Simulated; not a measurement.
**CH3BOS: single points with varied inputs**

How do the results and run time of CH3BOS respond when the settings are drawn wide?

The runs use an electronic-structure code, Gaussian basis; the settings change from run to run.

### Step 1. The molecule

The geometry comes from an earlier relaxation with PBE0-D4 in a triple-zeta def2 set; it is a stationary point, not always the lowest conformer.

SMILES `SC1BO1`, 7 atoms, charge 0, spin multiplicity 1.

Atoms are counted from 1 here; the program's logs count them from 0.

Bond lengths: S1–C2 1.761 Å, S1–H5 1.343 Å, C2–B3 1.511 Å, C2–O4 1.518 Å, C2–H6 1.085 Å, B3–O4 1.324 Å, B3–H7 1.184 Å. Angles: C2–S1–H5 98.1°, S1–C2–B3 126.0°, S1–C2–O4 117.4°, S1–C2–H6 111.2°, B3–C2–O4 51.8°, B3–C2–H6 122.0°, O4–C2–H6 110.6°, C2–B3–O4 64.3°, C2–B3–H7 157.1°, O4–B3–H7 138.4°, C2–O4–B3 63.8°.

As a file:

```
S    -1.4836    0.6938   -0.7883
C    -0.3758    0.1210    0.4551
B     1.0124   -0.4300    0.2230
O     0.0571   -1.3325    0.3881
H    -0.5821    0.9150   -1.7590
H    -0.7390    0.3655    1.4480
H     2.1723   -0.4009   -0.0124
```

### Step 2. LC-wPBE/pcseg-2

This run has charge +1, multiplicity 2.

in.yaml reads:

```yaml
crystal:
  periodic: [false, false, false]
  atoms:
    - {symbol: S, position_ang: [-1.483565, 0.693844, -0.788339]}
    - {symbol: C, position_ang: [-0.375801, 0.120995, 0.455053]}
    - {symbol: B, position_ang: [1.012377, -0.429994, 0.222951]}
    - {symbol: O, position_ang: [0.057147, -1.332506, 0.388104]}
    - {symbol: H, position_ang: [-0.582120, 0.915039, -1.758974]}
    - {symbol: H, position_ang: [-0.738974, 0.365532, 1.447954]}
    - {symbol: H, position_ang: [2.172335, -0.400910, -0.012450]}
basis:
  gaussian: {orbitals: pcseg-2}
total_charge: 1
magnetization: {spin_polarized: true, initial_magnetization: 1}
hamiltonian: {xc: {name: LC-wPBE}}
```

Command:

```console
> dft run in.yaml --threads 2 --pin off --events-out ev --progress --plain --max-ram 4352MiB
```

What it wrote:

```text
Functional definition: LC-wPBE
  name "LC-wPBE"
  cite "Vydrov & Scuseria, J. Chem. Phys. 125, 234109 (2006) doi:10.1063/1.2409292"
  cite "Heyd & Scuseria, J. Chem. Phys. 120, 7274 (2004) doi:10.1063/1.1668634"
  cite "Ernzerhof & Perdew, J. Chem. Phys. 109, 3313 (1998) doi:10.1063/1.476928"
  cite "Perdew, Burke & Ernzerhof, Phys. Rev. Lett. 77, 3865 (1996) doi:10.1103/PhysRevLett.77.3865"
  parent pbe
  parameter omega = 0.4/bohr
  exchange = pbe_x_sr(omega) + exact_x_lr(omega)
  correlation = pbe_c
898 factors; their error is unknown
263 factors; integrals over basis functions are off by at most 6.3e-5 eV
mean field evaluation 1: about -14618.6904 eV, gradient 5.5e1 eV
mean field evaluation 2: about -14597.1896 eV, gradient 8.9e1 eV
mean field evaluation 4: about -14630.4816 eV, gradient 5.6e0 eV
mean field evaluation 8: about -14630.6451 eV, gradient 2.0e-1 eV
mean field evaluation 16: about -14630.5954 eV, gradient 5.5e-3 eV
mean field evaluation 32: about -14630.2616 eV, gradient 2.0e0 eV
mean field -14630.59540048 eV, -537.6644639939 hartree, gradient 3.2e-5 eV, S^2 0.762395; 2 other end points of the search recorded, 0 dependent functions left out
reference -14630.59540049 eV, -537.6644639942 hartree; 19, 18 occupied and 147, 148 virtual orbitals, 898 factors
Total energy: -14630.59540049 eV, -537.6644639942 hartree
```

Run time: 7.5 s. Hardware: 2 threads of Arm Neoverse V1, shared host; peak memory 0.35 GiB.

⟨S²⟩ 0.762.

### Step 3. wB97X/aug-pcseg-2

This run has charge +1, multiplicity 2, restricted open-shell orbitals, atoms shaken by 0.03 Å, the search for lower states set to light.

in.yaml reads:

```yaml
crystal:
  periodic: [false, false, false]
  atoms:
    - {symbol: S, position_ang: [-1.493375, 0.700086, -0.823600]}
    - {symbol: C, position_ang: [-0.389618, 0.122812, 0.421126]}
    - {symbol: B, position_ang: [1.044332, -0.425842, 0.230315]}
    - {symbol: O, position_ang: [0.060812, -1.326923, 0.354109]}
    - {symbol: H, position_ang: [-0.583950, 0.932669, -1.780951]}
    - {symbol: H, position_ang: [-0.725967, 0.389138, 1.455990]}
    - {symbol: H, position_ang: [2.136522, -0.434627, 0.006929]}
basis:
  gaussian: {orbitals: aug-pcseg-2}
total_charge: 1
magnetization: {spin_polarized: false, initial_magnetization: 1}
hamiltonian: {xc: {name: wB97X}}
scf: {lower_state_search: light}
```

Same command.

What it wrote:

```text
Functional definition: wB97X
  name "wB97X"
  cite "Chai & Head-Gordon, J. Chem. Phys. 128, 084106 (2008) doi:10.1063/1.2834918"
  cite "Becke, J. Chem. Phys. 107, 8554 (1997) doi:10.1063/1.475007"
  parameter omega = 0.3/bohr
  parameter cx = 0.157706
  parameter cx1 = 0.726479
  parameter cx2 = 1.04760
  parameter cx3 = -5.70635
  parameter cx4 = 13.2794
  parameter css1 = -4.33879
  parameter css2 = 18.2308
  parameter css3 = -31.7430
  parameter css4 = 17.2901
  parameter cos1 = 2.37031
  parameter cos2 = -11.3995
  parameter cos3 = 6.58405
  parameter cos4 = -3.78132
  # The coefficients of nought are those of the uniform gas.
  exchange = spin_sum(e_x_unif_sr(omega)*poly(b97_u_x, 1 - cx, cx1, cx2, cx3, cx4)) + cx*exact_x_sr(omega)
      + exact_x_lr(omega)
  correlation = spin_sum(e_c_pw_same_spin*poly(b97_u_same, 1, css1, css2, css3, css4))
      + integral(e_c_pw_opposite_spin*poly(b97_u_opposite, 1, cos1, cos2, cos3, cos4))
1104 factors; their error is unknown
478 factors; integrals over basis functions are off by at most 3.0e-5 eV
mean field evaluation 1: about -14622.5906 eV, gradient 7.7e1 eV
mean field evaluation 2: about -14593.7941 eV, gradient 1.3e2 eV
mean field evaluation 4: about -14634.9158 eV, gradient 7.9e0 eV
mean field evaluation 8: about -14635.0965 eV, gradient 2.2e-1 eV
mean field evaluation 16: about -14635.1075 eV, gradient 2.7e-3 eV
mean field evaluation 32: about -14635.1075 eV, gradient 1.5e-4 eV
mean field -14635.10747931 eV, -537.8302798324 hartree, gradient 6.6e-5 eV, S^2 0.750000; 2 other end points of the search recorded, 0 dependent functions left out
reference -14635.10743837 eV, -537.8302783281 hartree; 19, 18 occupied and 238, 239 virtual orbitals, 1104 factors
Total energy: -14635.10743837 eV, -537.8302783281 hartree
```

It took 55 s on 2 threads of Arm Neoverse V1, shared host; peak memory 1.3 GiB.

### Step 4. B97M-V/def2-SVP

Set apart from the defaults: atoms shaken by 0.08 Å.

in.yaml reads:

```yaml
crystal:
  periodic: [false, false, false]
  atoms:
    - {symbol: S, position_ang: [-1.621609, 0.767967, -0.742799]}
    - {symbol: C, position_ang: [-0.440132, 0.096385, 0.431325]}
    - {symbol: B, position_ang: [0.837302, -0.381578, 0.094844]}
    - {symbol: O, position_ang: [-0.068706, -1.372665, 0.383924]}
    - {symbol: H, position_ang: [-0.421210, 1.003053, -1.739834]}
    - {symbol: H, position_ang: [-0.712850, 0.521314, 1.577622]}
    - {symbol: H, position_ang: [2.264469, -0.423272, -0.038028]}
basis:
  gaussian: {orbitals: def2-SVP}
hamiltonian: {xc: {name: B97M-V}}
output: {forces: true}
```

Same command.

What it wrote:

```text
Functional definition: B97M-V
  name "B97M-V"
  cite "Mardirossian & Head-Gordon, J. Chem. Phys. 142, 074111 (2015) doi:10.1063/1.4907719"
  cite "Becke, J. Chem. Phys. 107, 8554 (1997) doi:10.1063/1.475007"
  cite "Vydrov & Van Voorhis, J. Chem. Phys. 133, 244103 (2010) doi:10.1063/1.3521275"
  # Of w^i u^j: cxij and so on, Table III.
  parameter cx00 = 1.000
  parameter cx01 = 1.308
  parameter cx02 = 1.901
  parameter cx10 = 0.416
  parameter cx11 = 3.070
  parameter css00 = 1.000
  parameter css02 = -1.855
  parameter css10 = -5.668
  parameter css32 = -20.497
  parameter css42 = -20.364
  parameter cos00 = 1.000
  parameter cos01 = 1.573
  parameter cos03 = -6.298
  parameter cos10 = 2.535
  parameter cos32 = -6.427
  parameter b = 6.0
  parameter c = 0.01
  gx(w, u) = cx00 + cx01*u + cx02*u^2 + (cx10 + cx11*u)*w
  gss(w, u) = css00 + css02*u^2 + css10*w + (css32*w^3 + css42*w^4)*u^2
  gos(w, u) = cos00 + cos01*u + cos03*u^3 + cos10*w + cos32*w^3*u^2
  exchange = spin_sum(e_x_unif_s*gx(b97_w, b97_u_x))
  correlation = spin_sum(e_c_pw_mod_same_spin*gss(b97_w, b97_u_same))
      + integral(e_c_pw_mod_opposite_spin*gos(b97_w_opposite, b97_u_opposite)) + vv10(b, c)
834 factors; their error is unknown
mean field evaluation 1: about -14628.2460 eV, gradient 4.4e1 eV
mean field evaluation 2: about -14607.6501 eV, gradient 1.0e2 eV
mean field evaluation 4: about -14632.5328 eV, gradient 8.8e0 eV
mean field evaluation 8: about -14632.7057 eV, gradient 1.2e-1 eV
mean field evaluation 16: about -14632.6629 eV, gradient 1.5e-4 eV
mean field -14632.66286863 eV, -537.7404420472 hartree, gradient 2.2e-5 eV, S^2 0.000000; 0 other end points of the search recorded, 0 dependent functions left out
the calculation of the forces begins
reference -14632.66291151 eV, -537.7404436230 hartree; 19, 19 occupied and 56, 56 virtual orbitals, 834 factors
Total energy: -14632.66291151 eV, -537.7404436230 hartree
Atom 0 at    -1.621609     0.767967    -0.742799 Å, force     3.406070     0.143118    -1.980152 eV/Å
Atom 1 at    -0.440132     0.096385     0.431325 Å, force    -4.739894     2.721901     4.021186 eV/Å
Atom 2 at     0.837302    -0.381578     0.094844 Å, force     6.036093    -3.326769    -0.124751 eV/Å
Atom 3 at    -0.068706    -1.372665     0.383924 Å, force     0.906917     1.937143    -0.537083 eV/Å
Atom 4 at    -0.421210     1.003053    -1.739834 Å, force    -2.980258    -0.306295     1.665042 eV/Å
Atom 5 at    -0.712850     0.521314     1.577622 Å, force     0.745862    -1.446180    -3.042231 eV/Å
Atom 6 at     2.264469    -0.423272    -0.038028 Å, force    -3.374790     0.277082    -0.002011 eV/Å
Dipole moment:     0.147490     0.288441    -0.027039 e Å
```

Run time: 5.5 s. Hardware: 2 threads of Arm Neoverse V1, shared host.

Largest force 6.893 eV/Å, dipole 1.56 D.

### Step 5. B97/6-31G*

Options: unrestricted orbitals, atoms shaken by 0.15 Å.

in.yaml reads:

```yaml
crystal:
  periodic: [false, false, false]
  atoms:
    - {symbol: S, position_ang: [-1.453660, 1.081407, -0.786329]}
    - {symbol: C, position_ang: [-0.455299, 0.065270, 0.564393]}
    - {symbol: B, position_ang: [1.169659, -0.413958, 0.037774]}
    - {symbol: O, position_ang: [-0.004938, -1.344469, 0.353092]}
    - {symbol: H, position_ang: [-0.248223, 0.853558, -1.805734]}
    - {symbol: H, position_ang: [-0.924814, 0.406508, 1.465162]}
    - {symbol: H, position_ang: [2.041784, -0.614646, -0.025120]}
basis:
  gaussian: {orbitals: "6-31G*"}
magnetization: {spin_polarized: true, initial_magnetization: 0}
hamiltonian: {xc: {name: B97}}
output: {forces: true}
```

Same command.

What it wrote:

```text
Functional definition: B97
  name "B97"
  cite "Becke, J. Chem. Phys. 107, 8554 (1997) doi:10.1063/1.475007"
  parameter cx = 0.1943
  parameter cx0 = 0.8094
  parameter cx1 = 0.5073
  parameter cx2 = 0.7481
  parameter css0 = 0.1737
  parameter css1 = 2.3487
  parameter css2 = -2.4868
  parameter cos0 = 0.9454
  parameter cos1 = 0.7471
  parameter cos2 = -4.5961
  exchange = spin_sum(e_x_unif_s*poly(b97_u_x, cx0, cx1, cx2)) + cx*exact_x
  correlation = spin_sum(e_c_pw_same_spin*poly(b97_u_same, css0, css1, css2))
      + integral(e_c_pw_opposite_spin*poly(b97_u_opposite, cos0, cos1, cos2))
673 factors; integrals over basis functions are off by at most 1.0e-3 eV
mean field evaluation 1: about -14633.5889 eV, gradient 2.6e1 eV
mean field evaluation 2: about -14616.6241 eV, gradient 6.8e1 eV
mean field evaluation 4: about -14636.3766 eV, gradient 3.1e0 eV
mean field evaluation 8: about -14636.5801 eV, gradient 9.6e-2 eV
mean field evaluation 16: about -14636.5802 eV, gradient 1.8e-5 eV
mean field -14636.58019156 eV, -537.8844010095 hartree, gradient 1.8e-5 eV, S^2 0.000000; 0 other end points of the search recorded, 0 dependent functions left out
the calculation of the forces begins
reference -14636.58020782 eV, -537.8844016069 hartree; 19, 19 occupied and 51, 51 virtual orbitals, 673 factors
Total energy: -14636.58020782 eV, -537.8844016069 hartree
Atom 0 at    -1.453660     1.081407    -0.786329 Å, force     3.471205    -1.933274    -1.365563 eV/Å
Atom 1 at    -0.455299     0.065270     0.564393 Å, force     3.737382    -0.165867    -3.670932 eV/Å
Atom 2 at     1.169659    -0.413958     0.037774 Å, force   -22.653252     1.928613     4.837701 eV/Å
Atom 3 at    -0.004938    -1.344469     0.353092 Å, force     1.948358     3.323929    -0.967887 eV/Å
Atom 4 at    -0.248223     0.853558    -1.805734 Å, force    -2.822632     0.729879     1.835608 eV/Å
Atom 5 at    -0.924814     0.406508     1.465162 Å, force     0.275124    -0.533187     1.075015 eV/Å
Atom 6 at     2.041784    -0.614646    -0.025120 Å, force    16.043814    -3.350094    -1.743943 eV/Å
Dipole moment:     0.422789     0.081349     0.047092 e Å
```

It took 4.9 s on 2 threads of Arm Neoverse V1, shared host.

Largest force 23.244 eV/Å, dipole 2.08 D, ⟨S²⟩ 0.000.

### Step 6. B3LYP5/ANO-RCC-VTZP

Set apart from the defaults: charge -1, multiplicity 2, restricted open-shell orbitals.

in.yaml reads:

```yaml
crystal:
  periodic: [false, false, false]
  atoms:
    - {symbol: S, position_ang: [-1.483565, 0.693844, -0.788339]}
    - {symbol: C, position_ang: [-0.375801, 0.120995, 0.455053]}
    - {symbol: B, position_ang: [1.012377, -0.429994, 0.222951]}
    - {symbol: O, position_ang: [0.057147, -1.332506, 0.388104]}
    - {symbol: H, position_ang: [-0.582120, 0.915039, -1.758974]}
    - {symbol: H, position_ang: [-0.738974, 0.365532, 1.447954]}
    - {symbol: H, position_ang: [2.172335, -0.400910, -0.012450]}
basis:
  gaussian: {orbitals: ANO-RCC-VTZP}
total_charge: -1
magnetization: {spin_polarized: false, initial_magnetization: 1}
hamiltonian: {xc: {name: B3LYP5}}
output: {forces: true}
```

Launched as before.

What it wrote:

```text
Functional definition: B3LYP5
  name "B3LYP5"
  cite "Stephens, Devlin, Chabalowski & Frisch, J. Phys. Chem. 98, 11623 (1994) doi:10.1021/j100096a001"
  cite "Becke, Phys. Rev. A 38, 3098 (1988) doi:10.1103/PhysRevA.38.3098"
  cite "Lee, Yang & Parr, Phys. Rev. B 37, 785 (1988) doi:10.1103/PhysRevB.37.785"
  cite "Vosko, Wilk & Nusair, Can. J. Phys. 58, 1200 (1980) doi:10.1139/p80-159"
  parameter a0 = 0.2
  parameter ax = 0.72
  parameter ac = 0.81
  exchange = (1 - a0 - ax)*slater_x + ax*b88_x + a0*exact_x
  correlation = (1 - ac)*vwn5_c + ac*lyp_c
1210 factors; their error is unknown
mean field evaluation 1: about -14672.5256 eV, gradient 2.2e1 eV
mean field evaluation 2: about -14670.0890 eV, gradient 3.5e1 eV
mean field evaluation 4: about -14673.9108 eV, gradient 4.0e0 eV
mean field evaluation 8: about -14673.9400 eV, gradient 1.9e-1 eV
mean field evaluation 16: about -14673.9934 eV, gradient 7.4e-4 eV
mean field evaluation 32: about -14673.0358 eV, gradient 3.7e0 eV
mean field evaluation 64: about -14672.6921 eV, gradient 1.7e1 eV
mean field -14673.99335838 eV, -539.2593095307 hartree, gradient 6.8e-6 eV, S^2 0.750000; 11 other end points of the search recorded, 0 dependent functions left out
the calculation of the forces begins
reference -14673.99360330 eV, -539.2593185313 hartree; 20, 19 occupied and 146, 147 virtual orbitals, 1210 factors
Total energy: -14673.99360330 eV, -539.2593185313 hartree
Relativity: scalar
Atom 0 at    -1.483565     0.693844    -0.788339 Å, force    -1.009134     0.121758     0.227390 eV/Å
Atom 1 at    -0.375801     0.120995     0.455053 Å, force     0.419394     0.141168     0.477510 eV/Å
Atom 2 at     1.012377    -0.429994     0.222951 Å, force     1.370820     1.225497    -0.642671 eV/Å
Atom 3 at     0.057147    -1.332506     0.388104 Å, force    -1.286750    -1.563875     0.279909 eV/Å
Atom 4 at    -0.582120     0.915039    -1.758974 Å, force     0.525585     0.077388    -0.578535 eV/Å
Atom 5 at    -0.738974     0.365532     1.447954 Å, force    -0.043686    -0.021570    -0.036305 eV/Å
Atom 6 at     2.172335    -0.400910    -0.012450 Å, force     0.023771     0.019635     0.272701 eV/Å
Dipole moment:    -0.126756    -0.273751     1.024247 e Å
```

Run time: 24 s. Hardware: 2 threads of Arm Neoverse V1, shared host; peak memory 0.64 GiB.

Largest force 2.044 eV/Å.

(Continued in part 2 of 2.)
